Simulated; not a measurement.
# InH₂+ (triplet): correlated methods under varied settings at distance In1–H2 = 5.216 Å, part 2 of 2

Gaussian basis; the settings change from run to run.

## 7. BCCD on UHF/def2-SVP

The input, in.yaml:

```yaml
crystal:
  periodic: [false, false, false]
  atoms:
    - {symbol: In, position_ang: [0.000000, -0.016300, -0.050413]}
    - {symbol: H, position_ang: [0.000000, 3.016432, 4.193311]}
    - {symbol: H, position_ang: [0.000000, -1.159593, 1.549405]}
basis:
  gaussian: {orbitals: def2-SVP}
total_charge: 1
magnetization: {spin_polarized: true, initial_magnetization: 2}
correlation: {method: bccd, electrons: outside_noble_gas, diis_vectors: 4}
```

On the command line:

```bash
$ dft run in.yaml --threads 1 --pin off --events-out ev --progress --plain --max-ram 2393MiB
```

The log of the run:

```text
Functional definition: HF
  name "HF"
  cite "Fock, Z. Phys. 61, 126 (1930) doi:10.1007/BF01340294"
  parent pbe
  exchange = exact_x
  correlation = 0
442 factors; integrals over basis functions are off by at most 5.5e-4 eV
mean field evaluation 1: about -5169.8803 eV, gradient 5.8e0 eV
mean field evaluation 2: about -5169.8868 eV, gradient 5.8e0 eV
mean field evaluation 4: about -5170.5154 eV, gradient 1.1e0 eV
mean field evaluation 8: about -5170.5470 eV, gradient 5.8e-3 eV
mean field evaluation 16: about -5170.5099 eV, gradient 1.1e0 eV
mean field evaluation 32: about -5165.9055 eV, gradient 6.6e-4 eV
mean field -5170.54702397 eV, -190.0140984084 hartree, gradient 1.2e-6 eV, S^2 2.069469; 0 other end points of the search recorded, 0 dependent functions left out
9 core orbitals not correlated: weight in the atoms' cores, before any rotation towards them, 0.997 or more for the frozen orbitals, at most 0.002 for the correlated occupied ones
reference -5170.54702397 eV, -190.0140984084 hartree; 3, 1 occupied and 24, 26 virtual orbitals, 442 factors
second order -0.62386468 eV of doubles, -0.00000000 eV of singles
cycle   1  -0.82672137 eV  change   -2.0e-1 eV  update   5.4e-2
cycle   2  -0.98115906 eV  change   -1.5e-1 eV  update   3.0e-2
cycle   3  -0.99473184 eV  change   -1.4e-2 eV  update   1.1e-2
cycle   4  -1.00039042 eV  change   -5.7e-3 eV  update   3.8e-3
cycle   5  -0.99854856 eV  change    1.8e-3 eV  update   1.8e-3
cycle   6  -0.99942284 eV  change   -8.7e-4 eV  update   9.0e-4
cycle   7  -0.99929859 eV  change    1.2e-4 eV  update   2.4e-4
cycle   8  -0.99916824 eV  change    1.3e-4 eV  update   7.5e-5
cycle   9  -0.99914001 eV  change    2.8e-5 eV  update   1.5e-5
cycle  10  -0.99914069 eV  change   -6.7e-7 eV  update   4.1e-6
Total energy: -5171.54616466 eV, -190.0508161514 hartree
```

Wall time 0.51 s (1 thread of Arm Neoverse V2, shared host).

From the report: ⟨S²⟩ of the determinant 2.069 (pure triplet: 2.00); correlation -0.9991 eV; largest double amplitude 0.11.

## 8. CISDT/def2-SVPD

The input, in.yaml:

```yaml
crystal:
  periodic: [false, false, false]
  atoms:
    - {symbol: In, position_ang: [0.000000, -0.016300, -0.050413]}
    - {symbol: H, position_ang: [0.000000, 3.016432, 4.193311]}
    - {symbol: H, position_ang: [0.000000, -1.159593, 1.549405]}
basis:
  gaussian: {orbitals: def2-SVPD}
total_charge: 1
magnetization: {spin_polarized: false, initial_magnetization: 2}
correlation: {active_space: {ras: {orbitals: [1, 2, 36], electrons: 4, max_holes: 3, max_particles: 3}, fixed_orbitals: true}}
```

The command is unchanged.

The log of the run:

```text
Functional definition: HF
  name "HF"
  cite "Fock, Z. Phys. 61, 126 (1930) doi:10.1007/BF01340294"
  parent pbe
  exchange = exact_x
  correlation = 0
584 factors; integrals over basis functions are off by at most 2.8e-4 eV
mean field evaluation 1: about -5169.7690 eV, gradient 5.7e0 eV
mean field evaluation 2: about -5169.7729 eV, gradient 5.7e0 eV
mean field evaluation 4: about -5170.2018 eV, gradient 8.0e-1 eV
mean field evaluation 8: about -5170.2175 eV, gradient 2.7e-1 eV
mean field evaluation 16: about -5170.2352 eV, gradient 1.3e-1 eV
mean field evaluation 32: about -5169.1190 eV, gradient 7.4e0 eV
mean field -5170.23527657 eV, -190.0026419026 hartree, gradient 5.7e-6 eV, S^2 2.000000; 2 other end points of the search recorded, 0 dependent functions left out
reference -5170.23527657 eV, -190.0026419026 hartree; 12, 10 occupied and 36, 38 virtual orbitals, 584 factors
state -5171.60012103 eV, -190.0527990113 hartree
Total energy: -5171.60012103 eV, -190.0527990113 hartree
```

Run time: 0.9 s. Hardware: 1 thread of Arm Neoverse V2, shared host.

From the report: 80,703 determinants.

## 9. BCCD on ROHF/def2-SVP

The input, in.yaml:

```yaml
crystal:
  periodic: [false, false, false]
  atoms:
    - {symbol: In, position_ang: [0.000000, -0.016300, -0.050413]}
    - {symbol: H, position_ang: [0.000000, 3.016432, 4.193311]}
    - {symbol: H, position_ang: [0.000000, -1.159593, 1.549405]}
basis:
  gaussian: {orbitals: def2-SVP}
total_charge: 1
magnetization: {spin_polarized: false, initial_magnetization: 2}
correlation: {method: bccd, electrons: outside_noble_gas}
output: {forces: true}
```

Launched as before.

The log of the run:

```text
Functional definition: HF
  name "HF"
  cite "Fock, Z. Phys. 61, 126 (1930) doi:10.1007/BF01340294"
  parent pbe
  exchange = exact_x
  correlation = 0
442 factors; integrals over basis functions are off by at most 5.5e-4 eV
mean field evaluation 1: about -5169.7677 eV, gradient 5.7e0 eV
mean field evaluation 2: about -5169.7740 eV, gradient 5.7e0 eV
mean field evaluation 4: about -5170.1799 eV, gradient 9.1e-1 eV
mean field evaluation 8: about -5170.2008 eV, gradient 2.5e-1 eV
mean field evaluation 16: about -5170.2177 eV, gradient 8.4e-2 eV
mean field evaluation 32: about -5169.7678 eV, gradient 5.7e0 eV
mean field evaluation 64: about -5169.9970 eV, gradient 1.5e0 eV
mean field -5170.21844751 eV, -190.0020234461 hartree, gradient 1.5e-6 eV, S^2 2.000000; 3 other end points of the search recorded, 0 dependent functions left out
mean field evaluation 96: about -5169.8868 eV, gradient 5.8e0 eV
9 core orbitals not correlated: weight in the atoms' cores, before any rotation towards them, 0.997 or more for the frozen orbitals, at most 0.003 for the correlated occupied ones
reference -5170.21844751 eV, -190.0020234461 hartree; 3, 1 occupied and 24, 26 virtual orbitals, 442 factors
second order -0.77878101 eV of doubles, -0.14087638 eV of singles
cycle   1  -1.18278068 eV  change   -2.6e-1 eV  update   6.0e-2
cycle   2  -1.30087963 eV  change   -1.2e-1 eV  update   2.9e-2
cycle   3  -1.31397578 eV  change   -1.3e-2 eV  update   1.3e-2
cycle   4  -1.32205229 eV  change   -8.1e-3 eV  update   7.2e-3
cycle   5  -1.31865537 eV  change    3.4e-3 eV  update   2.4e-3
cycle   6  -1.31763054 eV  change    1.0e-3 eV  update   7.2e-4
cycle   7  -1.31735717 eV  change    2.7e-4 eV  update   2.4e-4
cycle   8  -1.31705756 eV  change    3.0e-4 eV  update   6.9e-5
cycle   9  -1.31710941 eV  change   -5.2e-5 eV  update   2.0e-5
cycle  10  -1.31709249 eV  change    1.7e-5 eV  update   5.3e-6
cycle  11  -1.31709226 eV  change    2.3e-7 eV  update   8.9e-7
cycle  12  -1.31709217 eV  change    8.6e-8 eV  update   2.4e-7
the calculation of the forces begins
Total energy: -5171.53553968 eV, -190.0504256906 hartree
Atom 0 at     0.000000    -0.016300    -0.050413 Å, force    -0.000000    -0.201410     0.286982 eV/Å
Atom 1 at     0.000000     3.016432     4.193311 Å, force    -0.000000    -0.001764    -0.002526 eV/Å
Atom 2 at     0.000000    -1.159593     1.549405 Å, force    -0.000000     0.203174    -0.284456 eV/Å
Dipole moment:     0.000000    -0.061890    -0.070831 e Å
```

It took 1.1 s on 1 thread of Arm Neoverse V2, shared host.

From the report: correlation -1.3171 eV; largest double amplitude 0.11.

## 10. NEVPT4(SD)(4,3)/def2-mTZVP

Changes to in.yaml since step 9:

```diff
@@ -7,6 +7,6 @@
 basis:
-  gaussian: {orbitals: def2-SVP}
+  gaussian: {orbitals: def2-mTZVP}
 total_charge: 1
 magnetization: {spin_polarized: false, initial_magnetization: 2}
-correlation: {method: bccd, electrons: outside_noble_gas}
-output: {forces: true}
+correlation: {method: fic_nevpt4_sd, electrons: outside_noble_gas, active_space: {window: {electrons: 4, orbitals: 3}}}
+scf: {lower_state_search: off}
```

The command is unchanged.

The log of the run:

```text
Functional definition: HF
  name "HF"
  cite "Fock, Z. Phys. 61, 126 (1930) doi:10.1007/BF01340294"
  parent pbe
  exchange = exact_x
  correlation = 0
these checks for a lower state are left out or cut short: stability, starts, cluster_reference, orbital_swaps, neighbouring_geometries, increment
509 factors; integrals over basis functions are off by at most 1.6e-4 eV
mean field evaluation 1: about -5169.7759 eV, gradient 5.9e0 eV
mean field evaluation 2: about -5169.7865 eV, gradient 5.9e0 eV
mean field evaluation 4: about -5170.2416 eV, gradient 1.0e0 eV
mean field evaluation 8: about -5170.2700 eV, gradient 3.3e-1 eV
mean field evaluation 16: about -5170.2916 eV, gradient 2.1e-1 eV
mean field evaluation 32: about -5170.2923 eV, gradient 2.7e-6 eV
mean field -5170.29232403 eV, -190.0047383579 hartree, gradient 2.7e-6 eV, S^2 2.000000; 0 other end points of the search recorded, 0 dependent functions left out
reference -5170.29232403 eV, -190.0047383579 hartree; 12, 10 occupied and 30, 32 virtual orbitals, 509 factors
state -5170.29232403 eV, -190.0047383579 hartree
state -5170.29232403 eV, -190.0047383579 hartree; corrected -5171.49288819 eV, -190.0488582773 hartree
Total energy: -5171.49288819 eV, -190.0488582773 hartree
Checks for a lower state left out: stability, starts, cluster_reference, orbital_swaps, neighbouring_geometries, increment
```

Wall time 0.6 s (1 thread of Arm Neoverse V2, shared host).

From the report: 9 determinants; active occupations 2.00, 1.00, 1.00.

## 11. The runs in one table

 † marks a result that the program doubts.

```
                       level         correlated  functions  energy (eV)    time
    CCSD(T) on UHF/def2-SVPD  outside noble gas         48   -5171.6077  0.63 s
         CASCI(2,5)/def2-SVP                            36   -5170.2184  0.45 s
       MP2 on ROHF/def2-SVPD            valence         48   -5171.8744   2.1 s
NEVPT4(SD)(2,5)/def2-mTZVP †  outside noble gas         42   -5171.5251   2.9 s
     BCCD(T) on UHF/def2-SVP  outside noble gas         36   -5171.5564  0.57 s
        BCCD on UHF/def2-SVP  outside noble gas         36   -5171.5462  0.51 s
             CISDT/def2-SVPD  outside noble gas         48   -5171.6001   0.9 s
       BCCD on ROHF/def2-SVP  outside noble gas         36   -5171.5355   1.1 s
  NEVPT4(SD)(4,3)/def2-mTZVP  outside noble gas         42   -5171.4929   0.6 s
```

## 12. What came out

This closing draws on all 2 parts.

```
quantity                                value
    runs                                    9
quickest          CASCI(2,5)/def2-SVP, 0.45 s
 slowest  NEVPT4(SD)(2,5)/def2-mTZVP †, 2.9 s
```

What this shows: Total energies in different bases, with other cores or another treatment of relativity can't be set against each other. NEVPT4(SD)(2,5)/def2-mTZVP † took 6 times as long as CASCI(2,5)/def2-SVP; the jobs differ in more than the method.
